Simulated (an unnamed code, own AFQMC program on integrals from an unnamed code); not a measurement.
**C₂H₆GeO₂+ (doublet): AFQMC on the coupled-cluster ladder as a vertical ion, def2-SVP**

Aim: compute C₂H₆GeO₂+ (doublet) with auxiliary-field quantum Monte Carlo on the same integrals as coupled cluster, and set the energies side by side.

Program: unnamed code, Gaussian basis, and an in-house AFQMC program on its integrals; all values are calculated. Level of theory: def2-SVP, frozen cores. These are calculated values, not measurements.

Plan: CCSD(T) on UHF; PBE (unrestricted); r2SCAN (unrestricted); PBE0 (unrestricted); B3LYP (unrestricted); wB97M-V (unrestricted); B2PLYP (unrestricted); Phaseless AFQMC, CISD trial on UHF.

## (1) The system

The geometry is that of the parent species, a PBE0/def2-SVP stationary point (not a proven minimum); the ion is not relaxed. No spin-orbit coupling is included. The filled d shell of Ge may be among the frozen orbitals whatever the setting's name suggests; the logs give the count.

11 atoms, charge 1, spin multiplicity 2.

Atoms are counted from 1 here; the program's logs count them from 0.

Bond lengths: C1–C2 1.501 Å, C1–H6 1.096 Å, C1–H7 1.100 Å, C1–H8 1.100 Å, C2–O3 1.210 Å, C2–O4 1.329 Å, O4–Ge5 1.841 Å, Ge5–H9 1.531 Å, Ge5–H10 1.535 Å, Ge5–H11 1.531 Å. Angles: C2–C1–H6 110.0°, C2–C1–H7 109.6°, C2–C1–H8 109.6°, H6–C1–H7 110.3°, H6–C1–H8 110.3°, H7–C1–H8 107.0°, C1–C2–O3 124.9°, C1–C2–O4 113.2°, O3–C2–O4 121.9°, C2–O4–Ge5 113.6°, O4–Ge5–H9 109.0°, O4–Ge5–H10 100.5°, O4–Ge5–H11 109.0°, H9–Ge5–H10 111.9°, H9–Ge5–H11 113.7°, H10–Ge5–H11 111.9°.

## (2) CCSD(T) on UHF

Contents of in.yaml:

```yaml
crystal:
  periodic: [false, false, false]
  atoms:
    - {symbol: C, position_ang: [-0.090568, -1.586963, 1.223170]}
    - {symbol: C, position_ang: [-0.296704, -0.574727, 0.134771]}
    - {symbol: O, position_ang: [-1.125439, -0.660831, -0.742455]}
    - {symbol: O, position_ang: [0.534853, 0.459049, 0.217639]}
    - {symbol: Ge, position_ang: [0.292635, 1.708291, -1.112516]}
    - {symbol: H, position_ang: [-0.799945, -2.413505, 1.105739]}
    - {symbol: H, position_ang: [0.942187, -1.963438, 1.186730]}
    - {symbol: H, position_ang: [-0.223803, -1.107298, 2.203924]}
    - {symbol: H, position_ang: [-1.115596, 2.297346, -0.993479]}
    - {symbol: H, position_ang: [1.373432, 2.730331, -0.734904]}
    - {symbol: H, position_ang: [0.574148, 1.054746, -2.468120]}
basis:
  gaussian: {orbitals: def2-SVP}
total_charge: 1
magnetization: {spin_polarized: true, initial_magnetization: 1}
correlation: {method: ccsd_t, electrons: outside_noble_gas, hamiltonian_folder: ham}
```

On the command line:

```console
dft run in.yaml --threads 1 --pin off --events-out ev --progress --plain --max-ram 24576MiB --backend cuda --devices 0, --max-vram 18GiB
```

What it wrote (excerpt; [...] marks lines left out):

```text
Functional definition: HF
  name "HF"
  cite "Fock, Z. Phys. 61, 126 (1930) doi:10.1007/BF01340294"
  parent pbe
[...]
1174 factors; integrals over basis functions are off by at most 1.4e-3 eV
[...]
mean field -62683.73255751 eV, -2303.5846829287 hartree, gradient 2.4e-6 eV, S^2 0.763098; 9 other end points of the search recorded, 0 dependent functions left out
determinant -62683.73255751 eV, -2303.5846829287 hartree, with singles and doubles -62703.78317891 eV, -2304.3215296744 hartree
determinant -62682.77194067 eV, -2303.5493809106 hartree, with singles and doubles -62702.85724497 eV, -2304.2875022295 hartree
determinant -62681.02462797 eV, -2303.4851683533 hartree, with singles and doubles -62701.66059668 eV, -2304.2435262161 hartree
determinant -62681.01785367 eV, -2303.4849194025 hartree, with singles and doubles -62701.73864333 eV, -2304.2463943774 hartree
18 core orbitals not correlated: weight in the atoms' cores, before any rotation towards them, 0.947 or more for the frozen orbitals, at most 0.049 for the correlated occupied ones
reference -62683.73255751 eV, -2303.5846829287 hartree; 15, 14 occupied and 85, 86 virtual orbitals, 1174 factors
second order -18.51083441 eV of doubles, -0.00000000 eV of singles
cycle   1  -20.05348416 eV  change   -2.9e-3 eV  update   3.3e-3
[...]
cycle  11  -20.05889074 eV  change   -6.7e-8 eV  update   2.0e-5
perturbative correction -0.62978843 eV, -0.0231442979 hartree
Total energy: -62704.42123668 eV, -2304.3449778649 hartree
```

Wall time 17 s (1 × NVIDIA H100 80GB HBM3 with 1 thread of AMD EPYC 7R13 (Zen 3), shared host); peak host memory 2.2 GiB.

From the report: ⟨S²⟩ of the determinant 0.763 (pure doublet: 0.75); correlation -20.6887 eV; T1 0.024; largest double amplitude 0.05.

This run also writes the integrals to the folder ham.

## (3) PBE (unrestricted)

in.yaml, as its differences from that of step 2:

```diff
@@ -18,2 +18,3 @@
 magnetization: {spin_polarized: true, initial_magnetization: 1}
-correlation: {method: ccsd_t, electrons: outside_noble_gas, hamiltonian_folder: ham}
+hamiltonian: {xc: {name: PBE}}
+output: {orbitals: {seedname: orbitals}}
```

On the command line:

```console
dft run in.yaml --threads 1 --pin off --events-out ev --progress --plain --max-ram 8192MiB --backend cpu
```

What it wrote:

```text
Functional definition: PBE
  name "PBE"
  cite "Perdew, Burke & Ernzerhof, Phys. Rev. Lett. 77, 3865 (1996) doi:10.1103/PhysRevLett.77.3865"
  parent pbe
  parameter kappa = 0.804
  parameter beta = 0.06672455060314922
  exchange = pbe_x(kappa = kappa, mu = beta*pi^2/3)
  correlation = pbe_c(beta = beta)
1301 factors; their error is unknown
mean field evaluation 1: about -62726.2635 eV, gradient 6.7e1 eV
mean field evaluation 2: about -62441.9686 eV, gradient 2.1e2 eV
mean field evaluation 4: about -62732.3331 eV, gradient 5.8e1 eV
mean field evaluation 8: about -62747.4577 eV, gradient 3.4e0 eV
mean field evaluation 16: about -62747.4513 eV, gradient 1.2e-1 eV
mean field evaluation 32: about -62744.7470 eV, gradient 1.7e1 eV
mean field evaluation 64: about -62746.0780 eV, gradient 1.9e-1 eV
mean field -62747.45132617 eV, -2305.9263044867 hartree, gradient 3.6e-6 eV, S^2 0.752704; 6 other end points of the search recorded, 0 dependent functions left out
reference -62747.45136241 eV, -2305.9263058185 hartree; 33, 32 occupied and 85, 86 virtual orbitals, 1301 factors
Total energy: -62747.45136241 eV, -2305.9263058185 hartree
```

Wall time 18 s (1 thread of AMD EPYC 7R13 (Zen 3), shared host); peak memory 2.2 GiB.

From the report: ⟨S²⟩ of the determinant 0.753 (pure doublet: 0.75).

## (4) r2SCAN (unrestricted)

in.yaml, as its differences from that of step 3:

```diff
@@ -18,3 +18,2 @@
 magnetization: {spin_polarized: true, initial_magnetization: 1}
-hamiltonian: {xc: {name: PBE}}
-output: {orbitals: {seedname: orbitals}}
+hamiltonian: {xc: {name: r2SCAN}}
```

Launched as before.

What it wrote (excerpt; [...] marks lines left out):

```text
Functional definition: r2SCAN
  name "r2SCAN"
  cite "Furness, Kaplan, Ning, Perdew & Sun, J. Phys. Chem. Lett. 11, 8208 (2020) doi:10.1021/acs.jpclett.0c02405"
  cite "Furness, Kaplan, Ning, Perdew & Sun, J. Phys. Chem. Lett. 11, 9248 (2020) doi:10.1021/acs.jpclett.0c03077"
  parent r2scan
[...]
1301 factors; their error is unknown
[...]
mean field -62759.63395050 eV, -2306.3740076732 hartree, gradient 1.4e-5 eV, S^2 0.755538; 5 other end points of the search recorded, 0 dependent functions left out
reference -62759.63396220 eV, -2306.3740081030 hartree; 33, 32 occupied and 85, 86 virtual orbitals, 1301 factors
Total energy: -62759.63396220 eV, -2306.3740081030 hartree
```

Wall time 23 s (1 thread of AMD EPYC 7R13 (Zen 3), shared host); peak memory 2.2 GiB.

From the report: ⟨S²⟩ of the determinant 0.756 (pure doublet: 0.75).

## (5) PBE0 (unrestricted)

in.yaml, as its differences from that of step 4:

```diff
@@ -18,2 +18,3 @@
 magnetization: {spin_polarized: true, initial_magnetization: 1}
-hamiltonian: {xc: {name: r2SCAN}}
+hamiltonian: {xc: {name: PBE0}}
+output: {orbitals: {seedname: orbitals}}
```

Launched as before.

What it wrote (excerpt; [...] marks lines left out):

```text
Functional definition: PBE0
  name "PBE0"
  cite "Adamo & Barone, J. Chem. Phys. 110, 6158 (1999) doi:10.1063/1.478522"
  cite "Perdew, Burke & Ernzerhof, Phys. Rev. Lett. 77, 3865 (1996) doi:10.1103/PhysRevLett.77.3865"
  parent pbe
[...]
1174 factors; integrals over basis functions are off by at most 1.4e-3 eV
[...]
mean field -62748.92577842 eV, -2305.9804896074 hartree, gradient 3.4e-5 eV, S^2 0.755427; 4 other end points of the search recorded, 0 dependent functions left out
reference -62748.92580495 eV, -2305.9804905823 hartree; 33, 32 occupied and 85, 86 virtual orbitals, 1174 factors
Total energy: -62748.92580495 eV, -2305.9804905823 hartree
```

Wall time 13 s (1 thread of AMD EPYC 7R13 (Zen 3), shared host); peak memory 2.4 GiB.

From the report: ⟨S²⟩ of the determinant 0.755 (pure doublet: 0.75).

## (6) B3LYP (unrestricted)

in.yaml, as its differences from that of step 5:

```diff
@@ -18,3 +18,2 @@
 magnetization: {spin_polarized: true, initial_magnetization: 1}
-hamiltonian: {xc: {name: PBE0}}
-output: {orbitals: {seedname: orbitals}}
+hamiltonian: {xc: {name: B3LYP}}
```

The command is unchanged.

What it wrote (excerpt; [...] marks lines left out):

```text
Functional definition: B3LYP
  name "B3LYP"
  cite "Stephens, Devlin, Chabalowski & Frisch, J. Phys. Chem. 98, 11623 (1994) doi:10.1021/j100096a001"
  cite "Becke, Phys. Rev. A 38, 3098 (1988) doi:10.1103/PhysRevA.38.3098"
  cite "Lee, Yang & Parr, Phys. Rev. B 37, 785 (1988) doi:10.1103/PhysRevB.37.785"
  cite "Vosko, Wilk & Nusair, Can. J. Phys. 58, 1200 (1980) doi:10.1139/p80-159"
[...]
1174 factors; integrals over basis functions are off by at most 1.4e-3 eV
[...]
mean field -62764.23751657 eV, -2306.5431856059 hartree, gradient 1.1e-5 eV, S^2 0.754795; 6 other end points of the search recorded, 0 dependent functions left out
reference -62764.23777400 eV, -2306.5431950660 hartree; 33, 32 occupied and 85, 86 virtual orbitals, 1174 factors
Total energy: -62764.23777400 eV, -2306.5431950660 hartree
```

It took 17 s on 1 thread of AMD EPYC 7R13 (Zen 3), shared host; peak memory 2.4 GiB.

From the report: ⟨S²⟩ of the determinant 0.755 (pure doublet: 0.75).

## (7) wB97M-V (unrestricted)

in.yaml, as its differences from that of step 6:

```diff
@@ -18,2 +18,3 @@
 magnetization: {spin_polarized: true, initial_magnetization: 1}
-hamiltonian: {xc: {name: B3LYP}}
+hamiltonian: {xc: {name: wB97M-V}}
+output: {orbitals: {seedname: orbitals}}
```

The command is unchanged.

What it wrote (excerpt; [...] marks lines left out):

```text
Functional definition: wB97M-V
  name "wB97M-V"
  cite "Mardirossian & Head-Gordon, J. Chem. Phys. 144, 214110 (2016) doi:10.1063/1.4952647"
  cite "Becke, J. Chem. Phys. 107, 8554 (1997) doi:10.1063/1.475007"
  cite "Vydrov & Van Voorhis, J. Chem. Phys. 133, 244103 (2010) doi:10.1063/1.3521275"
  # Of w^i u^j: cxij and so on, Table III.
[...]
  gx(w, u) = 1 - cx + cx01*u + cx10*w
  gss(w, u) = css00 + css04*u^4 + css10*w + css20*w^2 + css43*w^4*u^3
  gos(w, u) = cos00 + cos10*w + (cos20 + cos21*u)*w^2 + (cos60 + cos61*u)*w^6
[...]
      + integral(e_c_pw_mod_opposite_spin*gos(b97_w_opposite, b97_u_opposite)) + vv10(b, c)
1174 factors; integrals over basis functions are off by at most 1.4e-3 eV
304 factors; integrals over basis functions are off by at most 7.5e-6 eV
[...]
mean field -62757.22403639 eV, -2306.2854449629 hartree, gradient 3.4e-5 eV, S^2 0.755308; 2 other end points of the search recorded, 0 dependent functions left out
reference -62757.22408004 eV, -2306.2854465672 hartree; 33, 32 occupied and 85, 86 virtual orbitals, 1174 factors
Total energy: -62757.22408004 eV, -2306.2854465672 hartree
```

Wall time 41 s (1 thread of AMD EPYC 7R13 (Zen 3), shared host); peak memory 2.4 GiB.

From the report: ⟨S²⟩ of the determinant 0.755 (pure doublet: 0.75).

## (8) B2PLYP (unrestricted)

in.yaml, as its differences from that of step 7:

```diff
@@ -18,3 +18,3 @@
 magnetization: {spin_polarized: true, initial_magnetization: 1}
-hamiltonian: {xc: {name: wB97M-V}}
-output: {orbitals: {seedname: orbitals}}
+hamiltonian: {xc: {name: B2PLYP}}
+correlation: {electrons: outside_noble_gas}
```

Launched as before.

What it wrote (excerpt; [...] marks lines left out):

```text
Functional definition: B2PLYP
  name "B2PLYP"
  cite "Grimme, J. Chem. Phys. 124, 034108 (2006) doi:10.1063/1.2148954"
  cite "Becke, Phys. Rev. A 38, 3098 (1988) doi:10.1103/PhysRevA.38.3098"
  cite "Lee, Yang & Parr, Phys. Rev. B 37, 785 (1988) doi:10.1103/PhysRevB.37.785"
[...]
1174 factors; integrals over basis functions are off by at most 1.4e-3 eV
[...]
mean field -62739.18107755 eV, -2305.6223784556 hartree, gradient 6.7e-6 eV, S^2 0.758234; 4 other end points of the search recorded, 0 dependent functions left out
18 core orbitals not correlated: weight in the atoms' cores, before any rotation towards them, 0.877 or more for the frozen orbitals, at most 0.131 for the correlated occupied ones
reference -62739.18123996 eV, -2305.6223844240 hartree; 15, 14 occupied and 85, 86 virtual orbitals, 1174 factors
second order -23.23290169 eV of doubles, -0.00000000 eV of singles
Total energy: -62745.45412341 eV, -2305.8529086391 hartree
```

It took 24 s on 1 thread of AMD EPYC 7R13 (Zen 3), shared host; peak memory 2.4 GiB.

From the report: ⟨S²⟩ of the determinant 0.758 (pure doublet: 0.75).

## (9) Phaseless AFQMC, CISD trial on UHF

It reads the integrals that the CCSD(T) run on this determinant wrote.

On the command line:

```console
afqmc ham --method phaseless --trial cisd --walkers 1000 --populations 20 --least-time 60 --time-step 0.005 --steps-per-block 50 --equilibration-blocks 28 --max-blocks 4000 --target-error 0.00032 --factor-cut 1e-05 --start spin_pure --seed 4136 --release-times 0.2,0.4,0.6 --release-step 0.02 --release-every 5 --taylor-order 6
```

What it wrote:

```text
orbitals 100  electrons 15 14  factors 879 of 1174
reference energy -2303.58468293 Eh
CCSD correlation -0.73715028 Eh in 18 cycles, weight of the determinant in the CISD state 0.7690
energy of the start -2304.320815 Eh
 block  time / (1/Eh)  mean weight  energy / Eh
     1     0.250  0.9991  -2304.293967
     2     0.500  1.0004  -2304.310547
     3     0.750  0.9997  -2304.325013
     4     1.000  0.9993  -2304.336567
     5     1.250  1.0009  -2304.334720
     6     1.500  1.0006  -2304.340371
     7     1.750  1.0002  -2304.341604
     8     2.000  0.9995  -2304.337883
     9     2.250  0.9997  -2304.340490
    10     2.500  0.9995  -2304.347409
    13     3.250  1.0000  -2304.346095
    17     4.250  0.9997  -2304.344120
    21     5.250  1.0005  -2304.341829
    25     6.250  1.0001  -2304.340653
    29     7.250  0.9991  -2304.347093
    33     8.250  0.9991  -2304.345375
    37     9.250  0.9989  -2304.344726
    41    10.250  1.0004  -2304.354360
    45    11.250  1.0001  -2304.345936
    49    12.250  1.0009  -2304.347933
    53    13.250  1.0001  -2304.352105
    57    14.250  1.0003  -2304.354149
    61    15.250  0.9993  -2304.349684
    65    16.250  0.9992  -2304.341977
    69    17.250  0.9989  -2304.348280
    73    18.250  1.0008  -2304.343001
    77    19.250  1.0001  -2304.345900
    81    20.250  1.0003  -2304.347195
    85    21.250  0.9990  -2304.350907
    89    22.250  0.9976  -2304.347061
    93    23.250  0.9997  -2304.341173
    97    24.250  0.9984  -2304.346597
   101    25.250  1.0008  -2304.347339
   105    26.250  0.9992  -2304.347876
   109    27.250  1.0002  -2304.343558
   113    28.250  1.0007  -2304.345661
   117    29.250  1.0003  -2304.340948
   121    30.250  1.0008  -2304.342851
   125    31.250  0.9990  -2304.352075
   129    32.250  0.9999  -2304.350373
   133    33.250  1.0002  -2304.342712
   137    34.250  0.9992  -2304.349511
   141    35.250  1.0018  -2304.353704
   145    36.250  0.9986  -2304.349087
   149    37.250  0.9994  -2304.344512
   153    38.250  0.9991  -2304.340589
   157    39.250  1.0000  -2304.346365
   161    40.250  0.9985  -2304.343455
   165    41.250  1.0001  -2304.344997
   169    42.250  1.0002  -2304.341805
error from the spread of 20 populations
released: time / (1/Eh)  energy / Eh  error  mean overlap
  0.20  -2304.347223  0.000523  1.0046
  0.40  -2304.349145  0.000823  0.9937
  0.60  -2304.348798  0.001199  0.9940
energy -2304.347412 +/- 0.000722 Eh
```

Hardware: 1 × NVIDIA H100 80GB HBM3 with 2 threads of AMD EPYC 7R13 (Zen 3), shared host.

Energy -62704.4875 ± 0.0196 eV. Caveats: constraint bias not in the error; error above the target.

## (10) All levels side by side

On the UHF determinant, counted from CCSD(T) (a yardstick, not exact):

```
                                                level  energy (eV)  from CCSD(T) (kcal/mol)  statistical error (kcal/mol)
                                                   HF  -62683.7326                  +477.09                                     
                                                  MP2  -62702.2434                   +50.22                                     
                                                 CCSD  -62703.7914                   +14.52                                     
                                              CCSD(T)  -62704.4212                     0.00                                     
Phaseless AFQMC, CISD trial, step 0.005, 1000 walkers  -62704.4875                    -1.53                          0.45
```

The functionals' totals stand on their own zeros and serve differences with other points: PBE -62747.451 eV; r2SCAN -62759.634 eV; PBE0 -62748.926 eV; B3LYP -62764.238 eV; wB97M-V -62757.224 eV; B2PLYP -62745.454 eV.

## (11) Summary of results

| quantity | value |
| --- | --- |
| Phaseless AFQMC, CISD trial on UHF from CCSD(T) | -1.53 ± 0.45 kcal/mol |

On UHF the phaseless walk with the CISD trial lies -1.53 kcal/mol from CCSD(T), 3 times its error bar. Error bars are statistical and leave out the constraint, the time step and what remains of the start.
